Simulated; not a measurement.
**H₂I+ (singlet): correlated methods under varied settings at scale of all distances = 1.000**

What do other methods and options give for H₂I+ (singlet) at this geometry, and how long do they take?

Program: an electronic-structure code, Gaussian basis. Level of theory: the settings change from run to run. These are calculated values, not measurements.

8 further runs of the same task are left out: 7 that didn't finish, 1 set aside as unsound or not needed.

### 1 The system

The geometry derives from a PBE0/def2-TZVP stationary point (not a proven minimum). All distances are scaled together. No spin-orbit coupling is included. Elements past krypton take def2 core potentials.

3 atoms, charge 1, spin multiplicity 1.

Atoms are counted from 1 here; the program's logs count them from 0.

Bond lengths: I1–H2 1.629 Å, I1–H3 1.629 Å. Angles: H2–I1–H3 91.0°.

Geometry (Å):

```
I     0.0000   -0.0179    0.0000
H     0.0000    1.1243   -1.1614
H     0.0000    1.1243    1.1614
```

### 2 BCCD on RHF/def2-SVP

in.yaml reads:

```yaml
crystal:
  periodic: [false, false, false]
  atoms:
    - {symbol: I, position_ang: [0.000000, -0.017859, 0.000000]}
    - {symbol: H, position_ang: [0.000000, 1.124252, -1.161410]}
    - {symbol: H, position_ang: [0.000000, 1.124299, 1.161363]}
basis:
  gaussian: {orbitals: def2-SVP}
total_charge: 1
magnetization: {spin_polarized: false}
correlation: {method: bccd, electrons: outside_noble_gas}
accuracy: high
```

On the command line:

```sh
$ dft run in.yaml --threads 1 --pin off --events-out ev --progress --plain --max-ram 2393MiB
```

What it wrote (excerpt; [...] marks lines left out):

```text
Functional definition: HF
  name "HF"
  cite "Fock, Z. Phys. 61, 126 (1930) doi:10.1007/BF01340294"
  parent pbe
[...]
831 factors; integrals over basis functions are off by at most 2.4e-9 eV
[...]
mean field -8094.46357626 eV, -297.4660498030 hartree, gradient 2.2e-8 eV, S^2 0.000000; 0 other end points of the search recorded, 0 dependent functions left out
9 core orbitals not correlated: weight in the atoms' cores, before any rotation towards them, 1.000 or more for the frozen orbitals, at most 0.000 for the correlated occupied ones
reference -8094.46357626 eV, -297.4660498030 hartree; 4, 4 occupied and 23, 23 virtual orbitals, 831 factors
second order -3.10534391 eV of doubles, -0.00000000 eV of singles
cycle   1  -3.51608752 eV  change   -4.1e-1 eV  update   4.8e-2
[...]
cycle  18  -3.66329648 eV  change  -7.5e-10 eV  update  5.3e-10
Total energy: -8098.12687274 eV, -297.6006734657 hartree
```

Run time: 1.4 s. Hardware: 1 thread of Arm Neoverse N1, shared host.

From the report: correlation -3.6633 eV; largest double amplitude 0.07.

### 3 CASSCF(2,8)/def2-mTZVP

in.yaml reads:

```yaml
crystal:
  periodic: [false, false, false]
  atoms:
    - {symbol: I, position_ang: [0.000000, -0.017859, 0.000000]}
    - {symbol: H, position_ang: [0.000000, 1.124252, -1.161410]}
    - {symbol: H, position_ang: [0.000000, 1.124299, 1.161363]}
basis:
  gaussian: {orbitals: def2-mTZVP}
total_charge: 1
correlation: {active_space: {window: {electrons: 2, orbitals: 8}, states: [{multiplicity: 1, weights: [1, 1]}], root: 1}}
```

The command is unchanged.

What it wrote:

```text
Functional definition: HF
  name "HF"
  cite "Fock, Z. Phys. 61, 126 (1930) doi:10.1007/BF01340294"
  parent pbe
  exchange = exact_x
  correlation = 0
690 factors; integrals over basis functions are off by at most 2.3e-7 eV
mean field evaluation 1: about -8091.3770 eV, gradient 1.3e1 eV
mean field evaluation 2: about -8091.3776 eV, gradient 1.3e1 eV
mean field evaluation 4: about -8092.0295 eV, gradient 1.2e0 eV
mean field evaluation 8: about -8092.0407 eV, gradient 7.0e-4 eV
mean field -8092.04068305 eV, -297.3770101200 hartree, gradient 2.6e-6 eV, S^2 0.000000; 0 other end points of the search recorded, 0 dependent functions left out
reference -8092.04068305 eV, -297.3770101200 hartree; 13, 13 occupied and 29, 29 virtual orbitals, 690 factors
state -8092.42910645 eV, -297.3912844166 hartree
state -8086.56251531 eV, -297.1756911686 hartree
Total energy: -8086.56251531 eV, -297.1756911686 hartree
```

Run time: 4.4 s. Hardware: 1 thread of Arm Neoverse N1, shared host.

From the report: 64 determinants; active occupations (of the averaged states) 1.48, 0.50, 0.01, 0.00, 0.00, 0.00, 0.00, 0.00.

### 4 CCSD(T) on UHF/def2-SVP

in.yaml reads:

```yaml
crystal:
  periodic: [false, false, false]
  atoms:
    - {symbol: I, position_ang: [0.000000, -0.017859, 0.000000]}
    - {symbol: H, position_ang: [0.000000, 1.124252, -1.161410]}
    - {symbol: H, position_ang: [0.000000, 1.124299, 1.161363]}
basis:
  gaussian: {orbitals: def2-SVP}
total_charge: 1
magnetization: {spin_polarized: true, initial_magnetization: 0}
correlation: {method: ccsd_t, electrons: all}
accuracy: high
```

Launched as before.

What it wrote (excerpt; [...] marks lines left out):

```text
Functional definition: HF
  name "HF"
  cite "Fock, Z. Phys. 61, 126 (1930) doi:10.1007/BF01340294"
  parent pbe
[...]
831 factors; integrals over basis functions are off by at most 2.4e-9 eV
[...]
mean field -8094.46357626 eV, -297.4660498030 hartree, gradient 2.4e-8 eV, S^2 0.000000; 0 other end points of the search recorded, 0 dependent functions left out
reference -8094.46357626 eV, -297.4660498030 hartree; 13, 13 occupied and 23, 23 virtual orbitals, 831 factors
second order -4.09655144 eV of doubles, -0.00000000 eV of singles
cycle   1  -4.42939089 eV  change   -3.3e-1 eV  update   4.8e-2
[...]
cycle  16  -4.58903772 eV  change    1.5e-9 eV  update   1.4e-9
perturbative correction -0.09776747 eV, -0.0035928882 hartree
Total energy: -8099.15038145 eV, -297.6382867170 hartree
```

It took 6 s on 1 thread of Arm Neoverse N1, shared host.

From the report: ⟨S²⟩ of the determinant 0.000 (pure singlet: 0.00); correlation -4.6868 eV; T1 0.005; largest double amplitude 0.06.

### 5 HF/def2-SVP

Changes to in.yaml since step 4:

```diff
@@ -7,6 +7,7 @@
 basis:
-  gaussian: {orbitals: def2-SVP}
+  gaussian: {orbitals: def2-SVP, point_charges: [{charge: 0.50, position_ang: [4.549, -0.240, 0.384]}]}
 total_charge: 1
 magnetization: {spin_polarized: true, initial_magnetization: 0}
-correlation: {method: ccsd_t, electrons: all}
-accuracy: high
+hamiltonian: {xc: hf}
+scf: {lower_state_search: light}
+output: {orbitals: {seedname: orbitals}}
```

The command is unchanged.

What it wrote:

```text
Functional definition: HF
  name "HF"
  cite "Fock, Z. Phys. 61, 126 (1930) doi:10.1007/BF01340294"
  parent pbe
  exchange = exact_x
  correlation = 0
436 factors; integrals over basis functions are off by at most 6.6e-4 eV
mean field evaluation 1: about -8092.3272 eV, gradient 8.6e0 eV
mean field evaluation 2: about -8092.3599 eV, gradient 8.6e0 eV
mean field evaluation 4: about -8092.9818 eV, gradient 7.6e-1 eV
mean field evaluation 8: about -8092.9890 eV, gradient 1.6e-3 eV
mean field -8092.98902167 eV, -297.4118609212 hartree, gradient 1.9e-5 eV, S^2 0.000000; 0 other end points of the search recorded, 0 dependent functions left out
reference -8092.98902167 eV, -297.4118609212 hartree; 13, 13 occupied and 23, 23 virtual orbitals, 436 factors
Total energy: -8092.98902167 eV, -297.4118609212 hartree
```

Wall time 0.48 s (1 thread of Arm Neoverse N1, shared host).

From the report: ⟨S²⟩ of the determinant 0.000 (pure singlet: 0.00).

### 6 CASSCF(4,9)/def2-SVP

in.yaml reads:

```yaml
crystal:
  periodic: [false, false, false]
  atoms:
    - {symbol: I, position_ang: [0.000000, -0.017859, 0.000000]}
    - {symbol: H, position_ang: [0.000000, 1.124252, -1.161410]}
    - {symbol: H, position_ang: [0.000000, 1.124299, 1.161363]}
basis:
  gaussian: {orbitals: def2-SVP}
total_charge: 1
correlation: {active_space: {window: {electrons: 4, orbitals: 9}}}
accuracy: high
```

The command is unchanged.

What it wrote:

```text
Functional definition: HF
  name "HF"
  cite "Fock, Z. Phys. 61, 126 (1930) doi:10.1007/BF01340294"
  parent pbe
  exchange = exact_x
  correlation = 0
831 factors; integrals over basis functions are off by at most 2.4e-9 eV
mean field evaluation 1: about -8093.8424 eV, gradient 1.2e1 eV
mean field evaluation 2: about -8093.8486 eV, gradient 1.2e1 eV
mean field evaluation 4: about -8094.4560 eV, gradient 1.1e0 eV
mean field evaluation 8: about -8094.4636 eV, gradient 2.2e-3 eV
mean field -8094.46357626 eV, -297.4660498030 hartree, gradient 2.2e-8 eV, S^2 0.000000; 0 other end points of the search recorded, 0 dependent functions left out
reference -8094.46357626 eV, -297.4660498030 hartree; 13, 13 occupied and 23, 23 virtual orbitals, 831 factors
state -8095.98156067 eV, -297.5218347011 hartree
Total energy: -8095.98156067 eV, -297.5218347011 hartree
```

Wall time 7.5 s (1 thread of Arm Neoverse N1, shared host).

From the report: 1,296 determinants; active occupations 1.96, 1.95, 0.04, 0.03, 0.01, 0.00, 0.00, 0.00, 0.00.

### 7 CCSDT(Q)/B on RHF/def2-SVP

Changes to in.yaml since step 6:

```diff
@@ -9,3 +9,5 @@
 total_charge: 1
-correlation: {active_space: {window: {electrons: 4, orbitals: 9}}}
-accuracy: high
+magnetization: {spin_polarized: false}
+correlation: {method: ccsdt_q_b, electrons: outside_noble_gas}
+scf: {lower_state_search: full}
+output: {forces: true}
```

Launched as before.

What it wrote (excerpt; [...] marks lines left out):

```text
Functional definition: HF
  name "HF"
  cite "Fock, Z. Phys. 61, 126 (1930) doi:10.1007/BF01340294"
  parent pbe
[...]
746 factors; integrals over basis functions are off by at most 2.2e-7 eV
[...]
mean field -8094.46357625 eV, -297.4660498029 hartree, gradient 1.4e-6 eV, S^2 0.000000; 0 other end points of the search recorded, 0 dependent functions left out
9 core orbitals not correlated: weight in the atoms' cores, before any rotation towards them, 1.000 or more for the frozen orbitals, at most 0.000 for the correlated occupied ones
reference -8094.46357625 eV, -297.4660498029 hartree; 4, 4 occupied and 23, 23 virtual orbitals, 746 factors
second order -3.10534389 eV of doubles, -0.00000000 eV of singles
cycle   1  -3.50995302 eV  change   -4.0e-1 eV  update   5.3e-2
[...]
cycle  10  -3.74953442 eV  change    8.2e-7 eV  update   8.1e-7
perturbative correction -0.00455913 eV, -0.0001675448 hartree
[...]
Total energy: -8098.21766980 eV, -297.6040101960 hartree
Atom 0 at     0.000000    -0.017859     0.000000 Å, force     0.000000    -0.058389     0.000001 eV/Å
Atom 1 at     0.000000     1.124252    -1.161410 Å, force     0.000000     0.029194    -0.044997 eV/Å
Atom 2 at     0.000000     1.124299     1.161363 Å, force     0.000000     0.029195     0.044995 eV/Å
Dipole moment:    -0.000000     0.310645    -0.000006 e Å
```

It took 17 s on 1 thread of Arm Neoverse N1, shared host; peak memory 0.27 GiB.

From the report: correlation -3.7541 eV; T1 0.009; largest double amplitude 0.07.

### 8 The runs in one table

Where basis and cores are those of an earlier RCCSDTQ/def2-SVP run (-8098.2182 eV), and the state is the same kind, the miss against it is given.

```csv
level,correlated,functions,energy (eV),from RCCSDTQ (meV),time
BCCD on RHF/def2-SVP,outside noble gas,36,-8098.1269,91.3,1.4 s
"CASSCF(2,8)/def2-mTZVP (excited root 1 of an average)",,42,-8086.5625,,4.4 s
CCSD(T) on UHF/def2-SVP,all,36,-8099.1504,,6 s
HF/def2-SVP (beside a point charge),,36,-8092.9890,,0.48 s
"CASSCF(4,9)/def2-SVP",,36,-8095.9816,2236.6,7.5 s
CCSDT(Q)/B on RHF/def2-SVP,outside noble gas,36,-8098.2177,0.5,17 s
```

### 9 Summary of results

| quantity | value |
| --- | --- |
| runs | 6 |
| quickest | HF/def2-SVP (beside a point charge), 0.48 s |
| slowest | CCSDT(Q)/B on RHF/def2-SVP, 17 s |

Total energies in different bases, with other cores or another treatment of relativity can't be set against each other. CCSDT(Q)/B on RHF/def2-SVP took 35 times as long as HF/def2-SVP (beside a point charge); the jobs differ in more than the method. Hartree-Fock, CASSCF and CASCI lack dynamic correlation by design.
